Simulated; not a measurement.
# Sb: a listed cell, distorted in several ways, part 2 of 2

A set of self-consistent runs on Sb under random distortions, further strains and shifts, distortions that keep the symmetry, other functionals, to map its energy surface near the listed cell.

DFT PBEsol, scalar-relativistic, plane waves, PAW. Earlier steps stand in the parts before.

**5. A distortion of lower symmetry**

The change: strain xx, yy, zz, yz, xz, xy = +0.8, -0.3, +6.3, +0.8, -1.4, -1.0 %; atoms moved by 0.03 Å root mean square, at most 0.03 Å.

input.yaml

```yaml
crystal:
  lattice:
    - [2.1057687918, 1.2468777133, 3.959266737]
    - [-2.2305726817, 1.2878251437, 4.017375958]
    - [-0.0269404301, -2.4470932569, 3.959266745]
  atoms:
    - { symbol: Sb, position: [0.2309737697, 0.2309596456, 0.2309737697] }
    - { symbol: Sb, position: [0.7690262303, 0.7690403544, 0.7690262303] }
basis:
  ecutwfc: 420
kpoints:
  mp_grid: { grid: [12, 12, 12] }
hamiltonian:
  xc: pbesol
scf:
  occupations: { method: gaussian, width: 0.1 }
output:
  forces: true
  stress: true
  eigenvalues: true
```

Command:

```sh
$ dft run input.yaml --threads 1 --pin off --max-ram 1331MiB --backend cpu --events-out ev --progress --plain --runs-dir out
```

Log:

```text
Warning: crystal.lattice misses the space group found at crystal.symmetry.tolerance 1.0e-5 in a digit that the deck types, which is why this is a warning: making the lattice exact moves one of its numbers by a whole unit of that number's last typed decimal, or more. The operation that it misses by the most changes a squared length by the fraction 4.75e-6. The run uses the lattice that is a stretch of the typed one, with no rotation, onto the one that keeps every operation to a double's rounding (on a very oblique basis the stretch itself rounds by more); the deck's lattice vector that moved farthest moved by 3.02e-6 Å. To run the lattice as typed, set crystal.symmetry.tolerance under 4.75e-6, the least fraction by which an operation that the lattice misses changes a squared length (the same key also sets how far an atom may lie from its image, so lowering it can lose operations that the atoms keep only within it), or set crystal.symmetry.detect: false (a key that needs symmetry detection or time reversal refuses this as the deck is read). crystal.lattice made exact, in Å and degrees: [[2.105771718368743, 1.2468777170587175, 3.9592667592372197], [-2.2305741900499636, 1.2878225311647318, 4.017375957999958], [-0.026941890129287393, -2.4470907205412766, 3.9592667227628207]]. Pasted over the deck's crystal.lattice, beside positions in fractional coordinates, it runs the same cell (given as lengths and angles, that cell in the form's own orientation, a rigid turn of the misfit's size from the one run here, for which a checkpoint.post_process_only pass over this run's state can be refused: where this run relaxes nothing, give such a pass this deck's own crystal.lattice, as typed; behind a relaxation, as crystal.lattice, the state's own cell, identity.cell in its checkpoint.json), and a matrix so pasted ends this notice, except on a very skew basis of the lattice, where the rounding of the pasted numbers themselves can read as a misfit: the cell is then moved again, and that move is told again. The lattice as run is in this notice's lattice.as_run_ang field (Run.prep()["deck_notices"] in Python, the deck_notice line of an events file, deck_notices of dft run --dry-run=json, or deck_notices in record.json in the deck's checkpoint.write directory).
Warning: RAYON_NUM_THREADS=1 ignored (pool sized by the plan → 1); use --threads N
Engine: dft, x86_64-unknown-linux-gnu
Pseudopotentials: kind: paw
Pseudopotential: Sb, paw, valence charge 15, recommended cutoff 420 eV (normal), Sb.paw
Functional definition: PBEsol
  exchange = pbesol_x
  correlation = pbesol_c
Crystal: 2 atoms, lattice volume = 64.064 Å³
Basis set: ecut = 420 eV, 1247 PW (Γ), exchange–correlation on 64×64×64 points (8 copies of the dense FFT grid, shifted against one another)
Bands: 19, of which v1, the nominal top of the filled ones, is band 15 counted from 1 (14 counted from 0)
Symmetry: 4 space group operations
Space group: C2/m (ITA 12), of the structure as read, at distance tolerance 4.0e-5 Å
k-points: 476 of 1728
Non-local potential: Sb, projectors of the file, l = 0: 2, l = 1: 2, l = 2: 2, l = 3: 2
PAW form: soft (Blöchl's): semilocal exchange-correlation on the pseudo side does not see the compensation charge
PAW frozen core: Sb, regenerated for the run's functional, and the local potential with it (the file was generated under x = pbe(κ = 0.804, μ = 0.2195149727645171), c = pbe(β = 0.06672455060314922))
PAW one-centre angular grid: Sb, 590 points (default); XC on 64 Gauss nodes
Initial density: superposition of atomic densities (neutral atoms: chi_scale 0, normalization atom), corrected by the library's trained network
Initial wavefunctions: pseudopotential atomic-orbital guess
Functional: x = pbesol(κ = 0.804, μ = 0.12345679012345678), c = pbesol(β = 0.046)
SCF iter   1: F=—  HF=-12816.124166 eV  |F-HF|=—  |Δ(HF+E_count)|=         —  Δρ=2.62e-3  dr2=3.03e-3  ethr=1.77e-3  ⟨swp⟩=6.0  Hψ=45825  notcnv=0
preconditioner: auto → Kerker (q_TF=auto, 2.404 Å⁻¹)  [metal: Δε(μ)=0.037 eV  Ē_g=8.408 eV  σ=0.100 eV  W_gap=0.20  n_scr=14 (ndim 8)  ℏωp=14.7 eV  f_vac=0.005  D(μ)=0.25/eV (n_scr^D=0)]
SCF iter   2: F=—  HF=-12816.121648 eV  |F-HF|=—  |Δ(HF+E_count)|=   2.52e-3  Δρ=1.50e-3  dr2=9.41e-4  ethr=1.01e-5  ⟨swp⟩=2.1  Hψ=14499  notcnv=0
SCF iter   3: F=—  HF=-12816.121450 eV  |F-HF|=—  |Δ(HF+E_count)|=   1.97e-4  Δρ=3.02e-4  dr2=4.91e-5  ethr=3.14e-6  ⟨swp⟩=2.0  Hψ=16187  notcnv=0
SCF iter   4: F=—  HF=-12816.121431 eV  |F-HF|=—  |Δ(HF+E_count)|=   1.92e-5  Δρ=1.20e-4  dr2=1.36e-5  ethr=1.64e-7  ⟨swp⟩=2.0  Hψ=16191  notcnv=0
SCF iter   5: F=—  HF=-12816.121431 eV  |F-HF|=—  |Δ(HF+E_count)|=   5.95e-8  Δρ=5.34e-5  dr2=3.06e-6  ethr=4.53e-8  ⟨swp⟩=1.0  Hψ=9044  notcnv=0
SCF iter   6: F=—  HF=-12816.121431 eV  |F-HF|=—  |Δ(HF+E_count)|=   1.20e-8  Δρ=1.99e-5  dr2=3.86e-7  ethr=1.02e-8  ⟨swp⟩=2.2  Hψ=10635  notcnv=0
SCF iter   7: F=-12816.121431 eV  HF=-12816.121431 eV  |F-HF|=2.12e-8  |Δ(HF+E_count)|=   3.33e-8  Δρ=6.84e-6  dr2=3.37e-8  ethr=3.33e-10  ⟨swp⟩=6.0  Hψ=39795  notcnv=0
SCF 1 converged in 7 iterations: F = -12816.121431 eV  dr2 = 3.37e-8
SCF converged after 7 iterations
Free energy (F): -12816.121431 eV
Harris-Foulkes:  -12816.121431 eV  (|F-HF|=2.12e-8)
Internal energy: -12816.120209 eV  (E = F + TS)
E sigma→0 (E₀):  -12816.120820 eV
Entropy (-TS):   -0.001222 eV (-0.611 meV/atom)
Fermi energy:    9.077126 eV
--- Per-component energies (eV) ---
  E_band       = -364.250635
  E_kinetic    = 413.710871
  E_local      = -3304.757124  (includes V_loc(G=0)·N_el)
  E_nonlocal   = 727.801378
  E_hartree    = 1489.406533
  E_xc         = -274.413969
  E_vxc        = -192.478050  (∫ρ·V_xc dr)
  E_paw        = -8998.843521  (= ΣΔE_a)
  E_vpaw       = -987.348666  (= ΣTr[D̂ρ^β])
  E_aug_tail   = -0.000004  (compensation charges beyond the density's cutoff)
  E_ewald      = -2869.688087
  E_core_change = 0.663714  (= ΣΔE_core)
  E_smearing   = -0.001222  (= −TS)
  E_closure    = -0.000000  (closes the sum)
  Σ components = -12816.121431   (vs F -12816.121431, Δ=0.00e0)
--- Forces (eV/Å), atoms counted from 1 ---
  atom   1  Sb     0.10451560    -0.06034211     0.01857503
  atom   2  Sb    -0.10451560     0.06034211    -0.01857503
  max |Σ_I F_I| component: 0.00e0 eV/Å
--- Stress (GPa, compression-positive) ---
       -1.366789       0.005423       0.812354
        0.005423      -1.360527      -0.469013
        0.812354      -0.469013      -2.577524
  P = ⅓ Tr σ = -1.7683 GPa (-17.683 kbar)
--- Band table (eV; the first three rows and the last of 476) ---
  k-point 0: bands = ["-20.2109", "-20.2058", "-20.1310", "-20.1270", "-20.1054", "-20.0301", "-20.0253", "-20.0208", "-19.9587", "-19.9514", "-3.2988", "3.8810", "6.8901", "7.3445", "7.7296", "10.8887", "11.4957", "11.6976", "14.3603"]
  k-point 1: bands = ["-20.2085", "-20.2026", "-20.1293", "-20.1257", "-20.1041", "-20.0315", "-20.0263", "-20.0222", "-19.9620", "-19.9538", "-3.2236", "3.6399", "6.9405", "7.3405", "7.6560", "10.9487", "11.2748", "11.5609", "14.0846"]
  k-point 2: bands = ["-20.2024", "-20.1926", "-20.1255", "-20.1210", "-20.0999", "-20.0357", "-20.0305", "-20.0253", "-19.9716", "-19.9604", "-2.9992", "3.0100", "6.9578", "7.3236", "7.6263", "10.6445", "10.9714", "11.1790", "13.7695"]
  k-point 475: bands = ["-20.1786", "-20.1771", "-20.1209", "-20.1158", "-20.0942", "-20.0372", "-20.0335", "-20.0307", "-19.9899", "-19.9871", "-2.1277", "0.4287", "7.8344", "8.0170", "8.6907", "9.5837", "9.6251", "10.3750", "15.5268"]
```

Wall time 54 s (1 thread of an x86-64 CPU, shared host); peak memory 0.7 GiB.

**6. A distortion that keeps the symmetry**

What differs from the listed cell: strain xx, yy, zz, yz, xz, xy = +1.1, +1.1, -1.9, +0.0, +0.0, +0.0 %; atoms moved by 0.10 Å root mean square, at most 0.10 Å.

input.yaml

```yaml
crystal:
  lattice:
    - [2.1734612135, 1.2548484167, 3.67147872]
    - [-2.1734612135, 1.2548484167, 3.67147872]
    - [0.0, -2.5096968333, 3.67147872]
  atoms:
    - { symbol: Sb, position: [0.2425431339, 0.2425431339, 0.2425431339] }
    - { symbol: Sb, position: [0.7574568661, 0.7574568661, 0.7574568661] }
basis:
  ecutwfc: 420
kpoints:
  mp_grid: { grid: [12, 12, 12] }
hamiltonian:
  xc: pbesol
scf:
  occupations: { method: gaussian, width: 0.1 }
output:
  forces: true
  stress: true
  eigenvalues: true
  populations: true
```

Command:

```sh
$ dft run input.yaml --threads 1 --pin off --max-ram 1331MiB --backend cpu --events-out ev --progress --plain --runs-dir out
```

Log:

```text
Warning: RAYON_NUM_THREADS=1 ignored (pool sized by the plan → 1); use --threads N
[... 6 set-up lines as earlier in the session ...]
Crystal: 2 atoms, lattice volume = 60.081 Å³
Basis set: ecut = 420 eV, 1183 PW (Γ), exchange–correlation on 60×60×60 points (8 copies of the dense FFT grid, shifted against one another)
Bands: 19, of which v1, the nominal top of the filled ones, is band 15 counted from 1 (14 counted from 0)
[... 2 set-up lines as earlier in the session ...]
k-points: 189 of 1728
[... 7 set-up lines as earlier in the session ...]
SCF iter   1: F=—  HF=-12816.133532 eV  |F-HF|=—  |Δ(HF+E_count)|=         —  Δρ=2.49e-3  dr2=2.36e-3  ethr=1.77e-3  ⟨swp⟩=5.9  Hψ=17871  notcnv=0
preconditioner: auto → Kerker (q_TF=auto, 2.430 Å⁻¹)  [metal: Δε(μ)=0.006 eV  Ē_g=8.571 eV  σ=0.100 eV  W_gap=0.03  n_scr=14 (ndim 8)  ℏωp=15.1 eV  f_vac=0.002  D(μ)=0.79/eV (n_scr^D=0)]
SCF iter   2: F=—  HF=-12816.131077 eV  |F-HF|=—  |Δ(HF+E_count)|=   2.45e-3  Δρ=1.69e-3  dr2=1.05e-3  ethr=7.86e-6  ⟨swp⟩=2.7  Hψ=8102  notcnv=0
SCF iter   3: F=—  HF=-12816.130946 eV  |F-HF|=—  |Δ(HF+E_count)|=   1.32e-4  Δρ=8.26e-4  dr2=2.05e-4  ethr=3.49e-6  ⟨swp⟩=2.0  Hψ=6436  notcnv=0
SCF iter   4: F=—  HF=-12816.130783 eV  |F-HF|=—  |Δ(HF+E_count)|=   1.63e-4  Δρ=2.76e-4  dr2=3.10e-5  ethr=6.84e-7  ⟨swp⟩=2.0  Hψ=6405  notcnv=0
SCF iter   5: F=—  HF=-12816.130773 eV  |F-HF|=—  |Δ(HF+E_count)|=   1.02e-5  Δρ=5.37e-5  dr2=2.90e-6  ethr=1.03e-7  ⟨swp⟩=2.0  Hψ=6433  notcnv=0
SCF iter   6: F=—  HF=-12816.130772 eV  |F-HF|=—  |Δ(HF+E_count)|=   1.92e-7  Δρ=1.73e-5  dr2=2.75e-7  ethr=9.67e-9  ⟨swp⟩=2.2  Hψ=4936  notcnv=0
SCF iter   7: F=-12816.130772 eV  HF=-12816.130772 eV  |F-HF|=5.13e-8  |Δ(HF+E_count)|=   1.48e-8  Δρ=1.18e-5  dr2=5.32e-8  ethr=3.33e-10  ⟨swp⟩=5.1  Hψ=11800  notcnv=0
SCF 1 converged in 7 iterations: F = -12816.130772 eV  dr2 = 5.32e-8
SCF converged after 7 iterations
Free energy (F): -12816.130772 eV
Harris-Foulkes:  -12816.130772 eV  (|F-HF|=5.13e-8)
Internal energy: -12816.126856 eV  (E = F + TS)
E sigma→0 (E₀):  -12816.128814 eV
Entropy (-TS):   -0.003917 eV (-1.958 meV/atom)
Fermi energy:    9.791546 eV
--- Per-component energies (eV) ---
  E_band       = -339.470494
  E_kinetic    = 414.020876
  E_local      = -3160.830096  (includes V_loc(G=0)·N_el)
  E_nonlocal   = 727.847349
  E_hartree    = 1429.923814
  E_xc         = -274.756213
  E_vxc        = -192.948212  (∫ρ·V_xc dr)
  E_paw        = -8998.904230  (= ΣΔE_a)
  E_vpaw       = -987.424258  (= ΣTr[D̂ρ^β])
  E_aug_tail   = -0.000004  (compensation charges beyond the density's cutoff)
  E_ewald      = -2954.092066
  E_core_change = 0.663714  (= ΣΔE_core)
  E_smearing   = -0.003917  (= −TS)
  E_closure    = 0.000000  (closes the sum)
  Σ components = -12816.130772   (vs F -12816.130772, Δ=0.00e0)
--- Forces (eV/Å), atoms counted from 1 ---
  atom   1  Sb     0.00000000    -0.00000000    -0.39913138
  atom   2  Sb     0.00000000     0.00000000     0.39913138
  max |Σ_I F_I| component: 8.38e-18 eV/Å
--- Stress (GPa, compression-positive) ---
       -1.763949      -0.000000       0.000000
        0.000000      -1.763949      -0.000000
        0.000000      -0.000000      -2.212501
  P = ⅓ Tr σ = -1.9135 GPa (-19.135 kbar)
--- Band table (eV; the first three rows and the last of 189) ---
  k-point 0: bands = ["-19.3735", "-19.3735", "-19.2901", "-19.2901", "-19.2863", "-19.1944", "-19.1944", "-19.1920", "-19.1200", "-19.1200", "-2.6541", "5.1203", "7.9315", "8.2272", "8.2272", "12.7858", "12.8752", "12.8752", "14.6148"]
  k-point 1: bands = ["-19.3696", "-19.3694", "-19.2885", "-19.2882", "-19.2845", "-19.1959", "-19.1958", "-19.1935", "-19.1243", "-19.1240", "-2.5779", "4.7678", "7.9702", "8.2318", "8.3946", "12.5405", "12.5710", "12.6147", "14.5568"]
  k-point 2: bands = ["-19.3585", "-19.3576", "-19.2842", "-19.2829", "-19.2793", "-19.2004", "-19.2001", "-19.1979", "-19.1366", "-19.1355", "-2.3501", "3.9450", "8.0326", "8.2549", "8.7397", "11.8886", "11.8935", "12.0405", "14.5388"]
  k-point 188: bands = ["-19.2879", "-19.2879", "-19.2576", "-19.2576", "-19.2512", "-19.2252", "-19.2224", "-19.2224", "-19.2092", "-19.2092", "-0.5523", "0.3946", "9.0074", "9.0074", "9.6371", "9.6371", "9.7690", "10.4864", "17.6729"]
--- Löwdin populations: 2 sites ---
  site symbol       q [e]
     0     Sb     14.9655
     1     Sb     14.9655
  spilling = 0.002297 (of n_electrons = 30.000000)
```

Wall time 25 s (1 thread of an x86-64 CPU, shared host); peak memory 0.45 GiB.

Site by site:

| atom | Löwdin electrons |
| --- | --- |
| Sb1 | 14.97 |
| Sb2 | 14.97 |

**7. A change within a subgroup**

Against the listed cell: strain xx, yy, zz, yz, xz, xy = +1.6, -5.3, -0.1, +0.6, +0.0, +0.0 %; atoms moved by 0.10 Å root mean square, at most 0.10 Å.

input.yaml

```yaml
crystal:
  lattice:
    - [2.1859562015, 1.1999629759, 3.74633132]
    - [-2.1859562015, 1.1999629759, 3.74633132]
    - [0.0, -2.3293889916, 3.72293864]
  atoms:
    - { symbol: Sb, position: [0.2178156915, 0.2178156915, 0.2466310442] }
    - { symbol: Sb, position: [0.7821843085, 0.7821843085, 0.7533689558] }
basis:
  ecutwfc: 420
kpoints:
  mp_grid: { grid: [12, 12, 12] }
hamiltonian:
  xc: pbesol
scf:
  occupations: { method: gaussian, width: 0.1 }
output:
  forces: true
  stress: true
  eigenvalues: true
```

Command:

```sh
$ dft run input.yaml --threads 1 --pin off --max-ram 1331MiB --backend cpu --events-out ev --progress --plain --runs-dir out
```

Log:

```text
Warning: RAYON_NUM_THREADS=1 ignored (pool sized by the plan → 1); use --threads N
[... 6 set-up lines as earlier in the session ...]
Crystal: 2 atoms, lattice volume = 57.683 Å³
Basis set: ecut = 420 eV, 1137 PW (Γ), exchange–correlation on 64×64×60 points (8 copies of the dense FFT grid, shifted against one another)
Bands: 19, of which v1, the nominal top of the filled ones, is band 15 counted from 1 (14 counted from 0)
[... 1 set-up line as earlier in the session ...]
Space group: C2/m (ITA 12), of the structure as read, at distance tolerance 3.9e-5 Å
k-points: 476 of 1728
[... 7 set-up lines as earlier in the session ...]
SCF iter   1: F=—  HF=-12815.891020 eV  |F-HF|=—  |Δ(HF+E_count)|=         —  Δρ=2.83e-3  dr2=3.41e-3  ethr=1.77e-3  ⟨swp⟩=6.1  Hψ=46772  notcnv=0
preconditioner: auto → Kerker (q_TF=auto, 2.447 Å⁻¹)  [metal: Δε(μ)=0.043 eV  Ē_g=9.029 eV  σ=0.100 eV  W_gap=0.24  n_scr=14 (ndim 8)  ℏωp=15.5 eV  f_vac=0.000  D(μ)=0.30/eV (n_scr^D=0)]
SCF iter   2: F=—  HF=-12815.888758 eV  |F-HF|=—  |Δ(HF+E_count)|=   2.26e-3  Δρ=1.83e-3  dr2=1.36e-3  ethr=1.14e-5  ⟨swp⟩=2.6  Hψ=20374  notcnv=0
SCF iter   3: F=—  HF=-12815.888411 eV  |F-HF|=—  |Δ(HF+E_count)|=   3.47e-4  Δρ=7.11e-4  dr2=1.59e-4  ethr=4.52e-6  ⟨swp⟩=2.0  Hψ=16193  notcnv=0
SCF iter   4: F=—  HF=-12815.888305 eV  |F-HF|=—  |Δ(HF+E_count)|=   1.06e-4  Δρ=2.44e-4  dr2=3.46e-5  ethr=5.30e-7  ⟨swp⟩=2.0  Hψ=16134  notcnv=0
SCF iter   5: F=—  HF=-12815.888290 eV  |F-HF|=—  |Δ(HF+E_count)|=   1.43e-5  Δρ=5.43e-5  dr2=2.33e-6  ethr=1.15e-7  ⟨swp⟩=3.0  Hψ=16220  notcnv=0
SCF iter   6: F=—  HF=-12815.888290 eV  |F-HF|=—  |Δ(HF+E_count)|=   3.20e-7  Δρ=1.30e-5  dr2=1.48e-7  ethr=7.76e-9  ⟨swp⟩=3.0  Hψ=16267  notcnv=0
SCF iter   7: F=-12815.888290 eV  HF=-12815.888290 eV  |F-HF|=4.18e-8  |Δ(HF+E_count)|=   4.41e-8  Δρ=1.13e-5  dr2=4.99e-8  ethr=3.33e-10  ⟨swp⟩=5.1  Hψ=34143  notcnv=0
SCF 1 converged in 7 iterations: F = -12815.888290 eV  dr2 = 4.99e-8
SCF converged after 7 iterations
Free energy (F): -12815.888290 eV
Harris-Foulkes:  -12815.888290 eV  (|F-HF|=4.18e-8)
Internal energy: -12815.886767 eV  (E = F + TS)
E sigma→0 (E₀):  -12815.887529 eV
Entropy (-TS):   -0.001523 eV (-0.761 meV/atom)
Fermi energy:    10.611286 eV
--- Per-component energies (eV) ---
  E_band       = -324.020473
  E_kinetic    = 417.819304
  E_local      = -3170.391665  (includes V_loc(G=0)·N_el)
  E_nonlocal   = 729.010214
  E_hartree    = 1441.663596
  E_xc         = -276.270353
  E_vxc        = -194.941970  (∫ρ·V_xc dr)
  E_paw        = -8999.763808  (= ΣΔE_a)
  E_vpaw       = -988.855446  (= ΣTr[D̂ρ^β])
  E_aug_tail   = -0.000004  (compensation charges beyond the density's cutoff)
  E_ewald      = -2958.617766
  E_core_change = 0.663714  (= ΣΔE_core)
  E_smearing   = -0.001523  (= −TS)
  E_closure    = 0.000000  (closes the sum)
  Σ components = -12815.888290   (vs F -12815.888290, Δ=0.00e0)
--- Forces (eV/Å), atoms counted from 1 ---
  atom   1  Sb     0.00000000     1.33790674     1.59143046
  atom   2  Sb     0.00000000    -1.33790674    -1.59143046
  max |Σ_I F_I| component: 2.22e-16 eV/Å
--- Stress (GPa, compression-positive) ---
        1.963314       0.000000       0.000000
        0.000000      12.764633       5.806036
        0.000000       5.806036       5.329410
  P = ⅓ Tr σ = 6.6858 GPa (66.858 kbar)
--- Band table (eV; the first three rows and the last of 476) ---
  k-point 0: bands = ["-18.9400", "-18.8093", "-18.7631", "-18.7449", "-18.6865", "-18.5968", "-18.5604", "-18.5566", "-18.5085", "-18.4310", "-2.6601", "6.1262", "8.1664", "8.7520", "9.1049", "11.9752", "12.5852", "14.1468", "15.9687"]
  k-point 1: bands = ["-18.9354", "-18.8080", "-18.7580", "-18.7424", "-18.6862", "-18.5970", "-18.5637", "-18.5591", "-18.5110", "-18.4358", "-2.5723", "5.7527", "8.1601", "8.6745", "9.2065", "12.0266", "12.5616", "13.9053", "15.5504"]
  k-point 2: bands = ["-18.9222", "-18.8034", "-18.7440", "-18.7352", "-18.6857", "-18.5979", "-18.5730", "-18.5660", "-18.5183", "-18.4494", "-2.3095", "4.8570", "8.1419", "8.4865", "9.3809", "11.9043", "12.3713", "13.4750", "15.0900"]
  k-point 475: bands = ["-18.9050", "-18.7692", "-18.7500", "-18.7322", "-18.6681", "-18.6108", "-18.5671", "-18.5657", "-18.5559", "-18.4696", "-1.3532", "1.8801", "8.8212", "9.2843", "9.7882", "10.3604", "11.9388", "12.1967", "17.2880"]
```

It took 49 s on 1 thread of an x86-64 CPU, shared host.

The SCF converged, but the job hit its time limit in the analysis after it, so its record is incomplete and it isn't used below.

**8. Summary of results**

The summary covers parts 1 to 2.

```
step                                             case  energy (meV/atom)  pressure (GPa)  largest force (eV/Å)  gap on the mesh (eV)
   2  another functional, on a distorted cell: r2SCAN                n/a             0.6                  0.28                  0.00
   4           random moves and strain, cell strained               +0.0            14.9                  3.07                  0.00
   5                   a distortion of lower symmetry             -311.6            -1.8                  0.12                  0.00
   6             a distortion that keeps the symmetry             -315.6            -1.9                  0.40                  0.00
   7                       a change within a subgroup            timeout
```

Energies are counted from step 4, with the smearing taken to zero. Other atoms or functionals have another zero of energy (n/a). A gap of 0.00 means none on the mesh at this level.

Among the distorted cells of the listed formula and level the largest force, 3.07 eV/Å, comes in step 4, shared by 2 atoms. The distorted cells of the listed formula and level show no gap on the mesh. Spin-orbit coupling is left out for Sb.
